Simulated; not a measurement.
# BaTiO3: S on a O site, part 2 of 4

What does S on a O site do to the electrons of BaTiO3 (R3m host)? The defect is relaxed in a supercell and its densities are compared with the perfect crystal's.

DFT PBE, scalar-relativistic, plane waves, PAW. Earlier steps stand in the parts before.

**3. Relaxing the defect cell**

Atoms within 3.2 Å of the site are nudged at random by about 0.03 Å, and the nearest get small starting moments, so that symmetry and spin can break.

Contents of input.yaml:

```yaml
crystal:
  lattice:
    - [5.654733, 3.264762, 4.636787]
    - [-5.654733, 3.264762, 4.636787]
    - [0.0, -6.529523, 4.636787]
  atoms:
    - { symbol: Ba, position: [-0.0016643857, -0.0016064112, -0.0007945434] }
    - { symbol: Ba, position: [0.0, 0.0, 0.5] }
    - { symbol: Ba, position: [0.0026511402, 0.5028487763, 0.0022049055], spin: 0.5 }
    - { symbol: Ba, position: [0.0, 0.5, 0.5] }
    - { symbol: Ba, position: [0.5027757845, 0.0040958773, -0.0012423368], spin: 0.5 }
    - { symbol: Ba, position: [0.5, 0.0, 0.5] }
    - { symbol: Ba, position: [0.4995932273, 0.4951188212, 0.006576901], spin: 0.5 }
    - { symbol: Ba, position: [0.5, 0.5, 0.5] }
    - { symbol: Ti, position: [0.2397729141, 0.2419072154, 0.2419083562], spin: 0.5 }
    - { symbol: Ti, position: [0.252762008, 0.24084792, 0.74130861], spin: 0.5 }
    - { symbol: Ti, position: [0.24225, 0.74225, 0.24225] }
    - { symbol: Ti, position: [0.24225, 0.74225, 0.74225] }
    - { symbol: Ti, position: [0.74225, 0.24225, 0.24225] }
    - { symbol: Ti, position: [0.74225, 0.24225, 0.74225] }
    - { symbol: Ti, position: [0.74225, 0.74225, 0.24225] }
    - { symbol: Ti, position: [0.74225, 0.74225, 0.74225] }
    - { symbol: S, position: [0.2565370737, 0.2482024009, 0.0125992614], spin: 0.5 }
    - { symbol: O, position: [0.2543, 0.2543, 0.50875] }
    - { symbol: O, position: [0.2543, 0.7543, 0.00875] }
    - { symbol: O, position: [0.2543, 0.7543, 0.50875] }
    - { symbol: O, position: [0.7543, 0.2543, 0.00875] }
    - { symbol: O, position: [0.7543, 0.2543, 0.50875] }
    - { symbol: O, position: [0.7543, 0.7543, 0.00875] }
    - { symbol: O, position: [0.7543, 0.7543, 0.50875] }
    - { symbol: O, position: [0.0059523923, 0.2558392956, 0.2555597442], spin: 0.5 }
    - { symbol: O, position: [0.006273194, 0.2511139208, 0.7557324794], spin: 0.5 }
    - { symbol: O, position: [0.00875, 0.7543, 0.2543] }
    - { symbol: O, position: [0.00875, 0.7543, 0.7543] }
    - { symbol: O, position: [0.5051369053, 0.2531286609, 0.2560842144], spin: 0.5 }
    - { symbol: O, position: [0.5066213009, 0.2521945602, 0.7541909018] }
    - { symbol: O, position: [0.50875, 0.7543, 0.2543] }
    - { symbol: O, position: [0.50875, 0.7543, 0.7543] }
    - { symbol: O, position: [0.2556582574, 0.0112770436, 0.2579202595], spin: 0.5 }
    - { symbol: O, position: [0.254283076, 0.0098046301, 0.7591106374], spin: 0.5 }
    - { symbol: O, position: [0.2512422596, 0.5097374892, 0.252097905], spin: 0.5 }
    - { symbol: O, position: [0.2496247075, 0.5105833333, 0.7509862553] }
    - { symbol: O, position: [0.7543, 0.00875, 0.2543] }
    - { symbol: O, position: [0.7543, 0.00875, 0.7543] }
    - { symbol: O, position: [0.7543, 0.50875, 0.2543] }
    - { symbol: O, position: [0.7543, 0.50875, 0.7543] }
magnetization:
  spin_polarized: true
basis:
  ecutwfc: 420
  fft_grid_basis: typed
kpoints:
  mp_grid: { grid: [3, 3, 3] }
hamiltonian:
  xc: pbe
  pseudopotentials: { kind: paw }
scf:
  occupations: { method: gaussian, width: 0.05 }
output:
  forces: true
  stress: false
  eigenvalues: false
  bader: false
  write_density: false
  volumetric_format: npy
  populations: true
relax:
  adjacent_minimum: "off"
  max_steps: 30
  f_tol: 0.05
```

Run with:

```sh
$ dft run input.yaml --threads 4 --pin off --max-ram 10240MiB --backend cpu --events-out ev --progress --plain --runs-dir out
```

The log of the run:

```text
settings of this run that can trade accuracy for cost: output.eigenvalues: false. Do not mix this run's numbers with those of runs without the same settings; the input reference describes each key
Warning: RAYON_NUM_THREADS=4 ignored (pool sized by the plan → 4); use --threads N
Engine: dft, x86_64-unknown-linux-gnu
Pseudopotentials: kind: paw
Pseudopotential: Ba, paw, valence charge 10, recommended cutoff 420 eV (normal), Ba.paw
Pseudopotential: Ti, paw, valence charge 12, recommended cutoff 420 eV (normal), Ti.paw
Pseudopotential: S, paw, valence charge 6, recommended cutoff 420 eV (normal), S.paw
Pseudopotential: O, paw, valence charge 6, recommended cutoff 420 eV (normal), O.paw
Functional definition: PBE
  parameter kappa = 0.804
  parameter beta = 0.06672455060314922
  exchange = pbe_x(kappa = kappa, mu = beta*pi^2/3)
  correlation = pbe_c(beta = beta)
Crystal: 40 atoms, lattice volume = 513.608 Å³
Basis set: ecut = 420 eV, 9993 PW (Γ), exchange–correlation on 108×108×108 points (8 copies of the dense FFT grid, shifted against one another)
Bands: 203, of which v1, the nominal top of the filled ones, is band 160 counted from 1 (159 counted from 0)
Symmetry: 1 space group operations
Space group: P1 (ITA 1), of the structure as read, at distance tolerance 8.0e-5 Å
Magnetic group: BNS 1.1 (UNI 1), of the structure as read, at distance tolerance 8.0e-5 Å
k-points: 14 of 27 (time reversal used)
Non-local potential: Ba, projectors of the file, l = 0: 3, l = 1: 2, l = 2: 2, l = 3: 2
Non-local potential: Ti, projectors of the file, l = 0: 3, l = 1: 2, l = 2: 3, l = 3: 1
Non-local potential: S, projectors of the file, l = 0: 2, l = 1: 2, l = 2: 2
Non-local potential: O, projectors of the file, l = 0: 2, l = 1: 2, l = 2: 1
PAW form: soft (Blöchl's): semilocal exchange-correlation on the pseudo side does not see the compensation charge
PAW one-centre angular grid: Ba, 194 points (default); XC on 64 Gauss nodes
PAW one-centre angular grid: Ti, 590 points (default); XC on 64 Gauss nodes
PAW one-centre angular grid: S, 110 points (default); XC on 64 Gauss nodes
PAW one-centre angular grid: O, 110 points (default); XC on 64 Gauss nodes
Initial density: superposition of atomic densities (chi_scale 0.1, normalization cell, long waves kept (reshape's long-wave potential 0.15 eV rms))
Starting moments: Σ|m| = 6 μB on 12 of 40 sites
Initial wavefunctions: pseudopotential atomic-orbital guess
Functional: x = pbe(κ = 0.804, μ = 0.2195149727645171), c = pbe(β = 0.06672455060314922)
SCF iter   1: F=—  HF=-81595.757872 eV  |F-HF|=—  |Δ(HF+E_count)|=         —  Δρ=3.71e-2 (↑3.71e-2 ↓2.95e-2)  dr2=2.20e1  dr2_m=1.28e0  M=0.000 μB ∫|m|=1.105 μB  β_m=0.30  ethr=3.10e-3  ⟨swp⟩=5.9  Hψ=21980  notcnv=0  defer=257
Mixer restart at iter 1: flushing history
preconditioner: auto → Resta (q_TF=auto, 2.521 Å⁻¹)  ε∞=5.8  [insulator: Δε(μ)=0.907 eV  Ē_g=11.588 eV  σ=0.050 eV  W_gap=1.00  n_scr=146 (ndim 8)  ℏωp=25.4 eV  f_vac=0.000  D(μ)=0.00/eV (n_scr^D=0)  ε∞_Penn≈5.8]
spin=Collinear: Resta preconditioning applied to the charge; magnetization (m = ρ↑ − ρ↓) channel mixes plain (no charge-response kernel on spin).
SCF iter   2: F=—  HF=-81597.150264 eV  |F-HF|=—  |Δ(HF+E_count)|=    1.39e0  Δρ=2.19e-2 (↑2.19e-2 ↓2.13e-2)  dr2=9.47e0  dr2_m=7.10e-1  M=0.000 μB ∫|m|=0.820 μB  β_m=0.54  ethr=3.10e-3  ⟨swp⟩=2.7  Hψ=8874  notcnv=0  defer=1045
SCF iter   3: F=—  HF=-81605.698772 eV  |F-HF|=—  |Δ(HF+E_count)|=    8.55e0  Δρ=7.49e-3 (↑6.24e-3 ↓7.49e-3)  dr2=1.00e0  dr2_m=5.77e-2  M=0.000 μB ∫|m|=0.287 μB  β_m=0.67  ethr=2.96e-3  ⟨swp⟩=3.0  Hψ=9596  notcnv=0  defer=1040
SCF iter   4: F=—  HF=-81606.394325 eV  |F-HF|=—  |Δ(HF+E_count)|=   6.96e-1  Δρ=3.07e-3 (↑3.07e-3 ↓2.97e-3)  dr2=1.91e-1  dr2_m=1.56e-3  M=0.000 μB ∫|m|=0.074 μB  β_m=0.73  ethr=3.13e-4  ⟨swp⟩=3.0  Hψ=10429  notcnv=0  defer=1040
SCF iter   5: F=—  HF=-81606.408045 eV  |F-HF|=—  |Δ(HF+E_count)|=         —  Δρ=2.49e-3 (↑2.49e-3 ↓2.37e-3)  dr2=1.31e-1  dr2_m=1.92e-4  M=0.000 μB ∫|m|=0.025 μB  β_m=0.73  ethr=5.97e-5  ⟨swp⟩=2.3  Hψ=10305  notcnv=0  defer=1040
Mixer restart at iter 5: flushing history
SCF iter   6: F=—  HF=-81606.429647 eV  |F-HF|=—  |Δ(HF+E_count)|=   2.16e-2  Δρ=2.80e-3 (↑2.76e-3 ↓2.80e-3)  dr2=1.64e-1  dr2_m=4.62e-5  M=0.000 μB ∫|m|=0.012 μB  β_m=0.51  ethr=4.10e-5  ⟨swp⟩=2.9  Hψ=10231  notcnv=0  defer=1040
SCF iter   7: F=—  HF=-81606.400099 eV  |F-HF|=—  |Δ(HF+E_count)|=   2.95e-2  Δρ=4.38e-4 (↑4.38e-4 ↓3.96e-4)  dr2=3.34e-3  dr2_m=4.06e-5  M=0.000 μB ∫|m|=0.012 μB  β_m=0.77  ethr=4.10e-5  ⟨swp⟩=2.1  Hψ=10093  notcnv=0  defer=1040
SCF iter   8: F=—  HF=-81606.407768 eV  |F-HF|=—  |Δ(HF+E_count)|=   7.67e-3  Δρ=3.07e-4 (↑3.06e-4 ↓3.07e-4)  dr2=1.80e-3  dr2_m=1.26e-6  M=0.000 μB ∫|m|=0.002 μB  β_m=0.61  ethr=1.04e-6  ⟨swp⟩=2.0  Hψ=10264  notcnv=0  defer=1040
SCF iter   9: F=—  HF=-81606.407483 eV  |F-HF|=—  |Δ(HF+E_count)|=   2.85e-4  Δρ=6.78e-5 (↑6.44e-5 ↓6.78e-5)  dr2=7.78e-5  dr2_m=4.43e-7  M=0.000 μB ∫|m|=0.001 μB  β_m=0.72  ethr=5.63e-7  ⟨swp⟩=2.0  Hψ=9044  notcnv=0  defer=1040
SCF iter  10: F=—  HF=-81606.407518 eV  |F-HF|=—  |Δ(HF+E_count)|=   3.45e-5  Δρ=3.58e-5 (↑3.58e-5 ↓3.57e-5)  dr2=2.80e-5  dr2_m=2.01e-8  M=0.000 μB ∫|m|=0.000 μB  β_m=0.66  ethr=2.43e-8  ⟨swp⟩=2.0  Hψ=10222  notcnv=0  defer=1040
SCF iter  11: F=-81606.407512 eV  HF=-81606.407518 eV  |F-HF|=6.40e-6  |Δ(HF+E_count)|=   7.31e-7  Δρ=1.83e-5 (↑1.82e-5 ↓1.83e-5)  dr2=8.19e-6  dr2_m=8.47e-10  M=0.000 μB ∫|m|=0.000 μB  ethr=8.77e-9  ⟨swp⟩=2.1  Hψ=19815  notcnv=0
WARN: the starting moments were not kept: the SCF closed with an absolute magnetisation of 5.4e-5 μB, where they sum to 6 μB in size (12 sites). That is at most 0.1 of that sum. Measured as dr2_m measures the in/out step, that magnetisation stands 1.3e-10 eV from none, at or under the dr2_threshold of 6.3e-5 eV: it is no larger than a step whose dr2_m would equal this threshold. The system may hold no moment; this SCF shows only that its start led to no more than that. To try another start: raise the starting moments (crystal.atoms[].spin, magnetization.per_species, magnetization.initial_magnetization, or on a non-collinear deck that types none of these the spinor_matrix: blocks that start its atoms; where the total moment is fixed, keep their sum and leave initial_magnetization as it is; typed ones take the place of any that the run laid by itself, positive ones on a crystal's lanthanoids without a Hubbard term where scf.initial_density.shell_occupations: [] is typed) or, if the notice of its spin-set hold's release reads "site moments contracting" or "site moments show no strong build", lengthen the hold (scf.mixing.spin_hold: { on: { confirm: 4 } }). Each may lead to a state that holds a moment. A second SCF, from the converged charge density, with the starting moments and any scf.initial_density.shell_occupations laid on it anew, would have followed, and was not run: the deck does not ask for one (magnetization.retry_lost_moments is false, the default). To let it run, set magnetization.retry_lost_moments: true and run the deck again, where that key's refused combinations let it; where memory then withholds it, that run's warning says so.
SCF 1 converged in 11 iterations: F = -81606.407512 eV  dr2 = 8.19e-6
relax step   1: F+E_penalty+E_count = -81606.40751188 eV  Δ(F+E_penalty+E_count) = +0.000e0 eV  max|allowed force component| = 1.123e1 eV/Å  Δτ_max = 0.0000 Å  (11 SCF iters, dr2 threshold 6.25e-5 eV, accepted)
[... 16 lines left out ...]
relax step   2: F+E_penalty+E_count = -81608.47867484 eV  Δ(F+E_penalty+E_count) = -2.071e0 eV  max|allowed force component| = 1.514e0 eV/Å  Δτ_max = 0.1956 Å  (8 SCF iters, dr2 threshold 1.00e-4 eV, accepted)
[... 27 lines left out ...]
relax step   4: F+E_penalty+E_count = -81609.00125189 eV  Δ(F+E_penalty+E_count) = -2.811e-1 eV  max|allowed force component| = 7.055e-1 eV/Å  Δτ_max = 0.0831 Å  (8 SCF iters, dr2 threshold 1.00e-4 eV, accepted)
[... 27 lines left out ...]
relax step   6: F+E_penalty+E_count = -81609.06625335 eV  Δ(F+E_penalty+E_count) = -8.922e-4 eV  max|allowed force component| = 1.155e-2 eV/Å  Δτ_max = 0.0045 Å  (9 SCF iters, accepted)
SCF converged after 9 iterations
Magnetization: 0.0000 μB (160.0000 up, 160.0000 down)
Absolute magnetization: 0.0000 μB (∫|ρ↑−ρ↓|, with the PAW one-centre terms)
Spin contamination: 0.0000 ħ² per cell (⟨S²⟩ above its minimum at these occupations)
Per-site moments (μB) at R_I (Å): [(2.5414038042862865e-9, 1.1224236814501), (-4.987491448629634e-10, 1.108268777365001), (-3.230654648136062e-9, 1.129259144767169), (-3.7071663694749526e-10, 1.1285041970467704), (3.6296098397571116e-9, 1.1292210311616777), (-2.3767842703156454e-9, 1.1284186926628021), (-8.060069584901097e-10, 1.141430409474539), (6.380818969737728e-11, 1.10099290307211), (5.365963240484968e-9, 0.7595873022820099), (1.7164746751231963e-8, 0.7598071605445148), (1.0371488596106001e-9, 0.7538223757986119), (4.459835275509716e-9, 0.7538684739021244), (6.478461552497933e-10, 0.7538158784330184), (5.040630291754008e-9, 0.7539066294563966), (4.692576959356983e-9, 0.7819557492213015), (6.4257106815000026e-9, 0.7824955723763537), (-9.846394156582753e-9, 0.9113003455628124), (-1.8365076268121134e-9, 0.7600126080800029), (-3.572120461786506e-9, 0.7910400304156865), (-8.754839361909787e-10, 0.7801316193709417), (-1.6500553778740473e-9, 0.79111916954446), (-5.22458624833823e-9, 0.7802506799037361), (-3.747508419544334e-9, 0.788898278545334), (-2.8323290007839667e-10, 0.7854595854574689), (-3.0194666570971813e-10, 0.7596446163767072), (6.37008594337078e-11, 0.7598417432802104), (6.942466033763509e-10, 0.7890669613222294), (2.767843739583239e-10, 0.7907124348993265), (1.5849040559663851e-9, 0.7538158784330184), (-7.001382211281024e-9, 0.7539066294563966), (-4.133210388309522e-9, 0.7820436860326007), (-8.124614260268847e-9, 0.782546823094252), (-7.026102897027659e-9, 0.7595873022820099), (-8.082810896528478e-9, 0.7598071605445148), (2.4996839825563034e-9, 0.7538223757986119), (-6.829107067066519e-9, 0.7538684739021244), (1.4905124038321123e-9, 0.7889903339210529), (1.1097232035571727e-9, 0.7906273508046223), (-7.557860038203298e-9, 0.7819557492213015), (-9.43792854849044e-9, 0.7824955723763537)]
Free energy (F): -81609.066253 eV
Harris-Foulkes:  -81609.066253 eV  (|F-HF|=5.84e-8)
Internal energy: -81609.066253 eV  (E = F + TS)
E sigma→0 (E₀):  -81609.066253 eV
Fermi energy:    11.842154 eV
--- Per-component energies (eV) ---
  E_band       = -1034.693799
  E_kinetic    = 7730.984224
  E_local      = -16770.738598  (includes V_loc(G=0)·N_el)
  E_nonlocal   = 1615.670834
  E_hartree    = 6607.852369
  E_xc         = -3965.195950
  E_vxc        = -4376.024590  (∫ρ·V_xc dr)
  E_paw        = -54405.519741  (= ΣΔE_a)
  E_vpaw       = -2450.341433  (= ΣTr[D̂ρ^β])
  E_aug_tail   = 0.056466  (compensation charges beyond the density's cutoff)
  E_ewald      = -22422.175857
  E_smearing   = -0.000000  (= −TS)
  E_closure    = 0.000000  (closes the sum)
  Σ components = -81609.066253   (vs F -81609.066253, Δ=0.00e0)
--- Forces (eV/Å), atoms counted from 1 ---
  atom   1  Ba    -0.00039352     0.00137981     0.00132625
  atom   2  Ba     0.00061894     0.00014764     0.00279629
  atom   3  Ba    -0.00169435    -0.00113988    -0.00221048
  atom   4  Ba    -0.00097107    -0.00090112    -0.00051490
  atom   5  Ba    -0.00059222     0.00008981    -0.00115883
  atom   6  Ba     0.00068004    -0.00141944    -0.00016970
  atom   7  Ba     0.00071746    -0.00166947    -0.00141886
  atom   8  Ba     0.00010749     0.00206461     0.00234955
  atom   9  Ti    -0.00172853     0.00936040    -0.01093502
  atom  10  Ti    -0.00049404    -0.01034825     0.00120559
  atom  11  Ti     0.00233695    -0.00123131    -0.00451606
  atom  12  Ti     0.00019394    -0.00071354    -0.00185913
  atom  13  Ti    -0.00275194     0.00177316    -0.00190141
  atom  14  Ti    -0.00177461     0.00107037    -0.00021770
  atom  15  Ti     0.00166637     0.00321050    -0.00307921
  atom  16  Ti     0.00192481    -0.00013464    -0.00066249
  atom  17  S      0.00117734    -0.01154505     0.00385264
  atom  18  O      0.00143043     0.00245470    -0.00371515
  atom  19  O     -0.00090972     0.00030105     0.00101543
  atom  20  O      0.00054004     0.00007765     0.00037331
  atom  21  O      0.00215947    -0.00124100     0.00106026
  atom  22  O     -0.00053366    -0.00176154    -0.00004965
  atom  23  O     -0.00054354    -0.00005071     0.00396207
  atom  24  O     -0.00119366    -0.00137562    -0.00220036
  atom  25  O      0.00361704    -0.00077106     0.00466059
  atom  26  O      0.00149699     0.00351014     0.00032638
  atom  27  O      0.00132310     0.00068278     0.00314511
  atom  28  O     -0.00017464     0.00109548    -0.00003377
  atom  29  O      0.00015494    -0.00081808    -0.00096761
  atom  30  O      0.00100241     0.00231711    -0.00045850
  atom  31  O     -0.00220863     0.00009564     0.00095547
  atom  32  O     -0.00099191     0.00021121     0.00170103
  atom  33  O     -0.00206860    -0.00011127     0.00418660
  atom  34  O     -0.00056996     0.00369446     0.00049629
  atom  35  O     -0.00068956    -0.00033222     0.00061014
  atom  36  O      0.00007360     0.00062437    -0.00007369
  atom  37  O     -0.00233589     0.00046471     0.00234939
  atom  38  O     -0.00010500     0.00093288    -0.00071520
  atom  39  O      0.00139222    -0.00067078     0.00004862
  atom  40  O      0.00011222     0.00070824     0.00055566
  max |Σ_I F_I| component: 1.19e-4 eV/Å
--- Relaxed structure (6 steps of the walk, 6 accepted, 0 SCFs on fresh bases) ---
  F+E_penalty+E_count = -81609.06625335 eV   max|allowed force component| = 1.155e-2 eV/Å
  atoms:
    - { symbol: Ba, position: [-0.0055652548418855495, -0.005632603677646709, 0.00027219355161256335] }
    - { symbol: Ba, position: [-0.0092610684199122, -0.009295415354040326, 0.5013843368483009] }
    - { symbol: Ba, position: [-0.008119707793692699, 0.5054155654030061, -6.145469148183258e-5] }
    - { symbol: Ba, position: [-0.005259452059938274, 0.5030298664645387, 0.5003417303991696] }
    - { symbol: Ba, position: [0.5054801095494856, -0.008227006417225652, -5.491144572339346e-5] }
    - { symbol: Ba, position: [0.5030933143986656, -0.0053172125934629055, 0.5003345982986911] }
    - { symbol: Ba, position: [0.5106384624063802, 0.5105964842410967, -6.534429907251171e-5] }
    - { symbol: Ba, position: [0.5026646238478941, 0.5026031866380721, 0.4995567187941421] }
    - { symbol: Ti, position: [0.23510879884667896, 0.23505145406517272, 0.2771575387796439] }
    - { symbol: Ti, position: [0.23589699603574305, 0.23584606101236277, 0.7289014329779056] }
    - { symbol: Ti, position: [0.24312137701977765, 0.7401843290107137, 0.2463652344155954] }
    - { symbol: Ti, position: [0.2435519639421933, 0.7397799601175766, 0.7422580648013419] }
    - { symbol: Ti, position: [0.7402321105674295, 0.24304094582870966, 0.24637193214775047] }
    - { symbol: Ti, position: [0.7398198343988901, 0.2434756851831832, 0.7422876648436949] }
    - { symbol: Ti, position: [0.7449945175917503, 0.7449202007117836, 0.2457420433292155] }
    - { symbol: Ti, position: [0.7448159952591022, 0.744752351127795, 0.7446288703560627] }
    - { symbol: S, position: [0.2611802323331207, 0.2611032084354142, 0.003627516178649731] }
    - { symbol: O, position: [0.2672782860190036, 0.26732907000245293, 0.5030048817128037] }
    - { symbol: O, position: [0.2543193155507757, 0.757950474772787, 0.007750182811016082] }
    - { symbol: O, position: [0.25338727212188633, 0.7552077469512337, 0.5067422629983296] }
    - { symbol: O, position: [0.7579507329685877, 0.254282436726218, 0.007731359253899672] }
    - { symbol: O, position: [0.7552871777052459, 0.2533437790887995, 0.5067394845687141] }
    - { symbol: O, position: [0.7545492696667696, 0.7544871789142362, 0.007262464471879393] }
    - { symbol: O, position: [0.7538913532440777, 0.7538130585152608, 0.5071559336395334] }
    - { symbol: O, position: [0.005913964468259703, 0.25232334480395324, 0.2692112874347214] }
    - { symbol: O, position: [0.006681155551479467, 0.2528719066482318, 0.7394563154566769] }
    - { symbol: O, position: [0.0047513568674299456, 0.7546229602761463, 0.25375049543553346] }
    - { symbol: O, position: [0.004912888874787358, 0.7543587166743173, 0.7552059234571573] }
    - { symbol: O, position: [0.5127213775825102, 0.25284686977129683, 0.26203174610332713] }
    - { symbol: O, position: [0.511803716827579, 0.2533098193429199, 0.7457456234877435] }
    - { symbol: O, position: [0.5085693490002879, 0.754882478438242, 0.25418816745623973] }
    - { symbol: O, position: [0.5082835148431636, 0.7546705839376082, 0.7543880215655528] }
    - { symbol: O, position: [0.2523615229006564, 0.0058704471019783155, 0.26927030833344706] }
    - { symbol: O, position: [0.2529076400642275, 0.006637901261374701, 0.739416168071334] }
    - { symbol: O, position: [0.25290169989672784, 0.5126677981300473, 0.26198279702675437] }
    - { symbol: O, position: [0.2533699613640819, 0.5117752603547663, 0.7457563828433841] }
    - { symbol: O, position: [0.7546901933406007, 0.004695122043348932, 0.2537508595817254] }
    - { symbol: O, position: [0.7544119780191176, 0.0048620518857638295, 0.7552125813698294] }
    - { symbol: O, position: [0.7549547642637242, 0.5085213062818268, 0.25417888915025516] }
    - { symbol: O, position: [0.7547285108773374, 0.5082361614801412, 0.7544132493846432] }
--- Löwdin populations: 40 sites ---
  site symbol       q [e]    m [muB]
     0     Ba      8.2332     0.0000
     1     Ba      8.2188    -0.0000
     2     Ba      8.2323    -0.0000
     3     Ba      8.2214    -0.0000
     4     Ba      8.2323     0.0000
     5     Ba      8.2214    -0.0000
     6     Ba      8.2312     0.0000
     7     Ba      8.2232    -0.0000
     8     Ti     10.9400     0.0000
     9     Ti     10.9357     0.0000
    10     Ti     10.8131     0.0000
    11     Ti     10.8153     0.0000
    12     Ti     10.8131     0.0000
    13     Ti     10.8153     0.0000
    14     Ti     10.8176     0.0000
    15     Ti     10.8176     0.0000
    16      S      6.6789    -0.0000
    17      O      6.7619    -0.0000
    18      O      6.8981    -0.0000
    19      O      6.8624    -0.0000
    20      O      6.8981    -0.0000
    21      O      6.8626    -0.0000
    22      O      6.8977    -0.0000
    23      O      6.8872    -0.0000
    24      O      6.8387    -0.0000
    25      O      6.8414     0.0000
    26      O      6.8856     0.0000
    27      O      6.8901    -0.0000
    28      O      6.8332     0.0000
    29      O      6.8322    -0.0000
    30      O      6.8836    -0.0000
    31      O      6.8834    -0.0000
    32      O      6.8387    -0.0000
    33      O      6.8414    -0.0000
    34      O      6.8332     0.0000
    35      O      6.8322    -0.0000
    36      O      6.8856     0.0000
    37      O      6.8900     0.0000
    38      O      6.8834    -0.0000
    39      O      6.8833    -0.0000
  spilling = 0.009048 (of n_electrons = 320.000000)
settings of this run that can trade accuracy for cost: output.eigenvalues: false. Do not mix this run's numbers with those of runs without the same settings; the input reference describes each key
```

It took 8.6 min on 4 threads of Intel Xeon Platinum 8124M at 3.00GHz (Skylake/Cascade Lake), shared host; peak memory 3.6 GiB.

```csv
step,energy from step 1 (eV),largest force component (eV/Å)
1,0.000,11.228
2,-2.071,1.514
3,-2.313,2.055
4,-2.594,0.705
5,-2.658,0.056
6,-2.659,0.012
```

(Continued in part 3 of 4.)
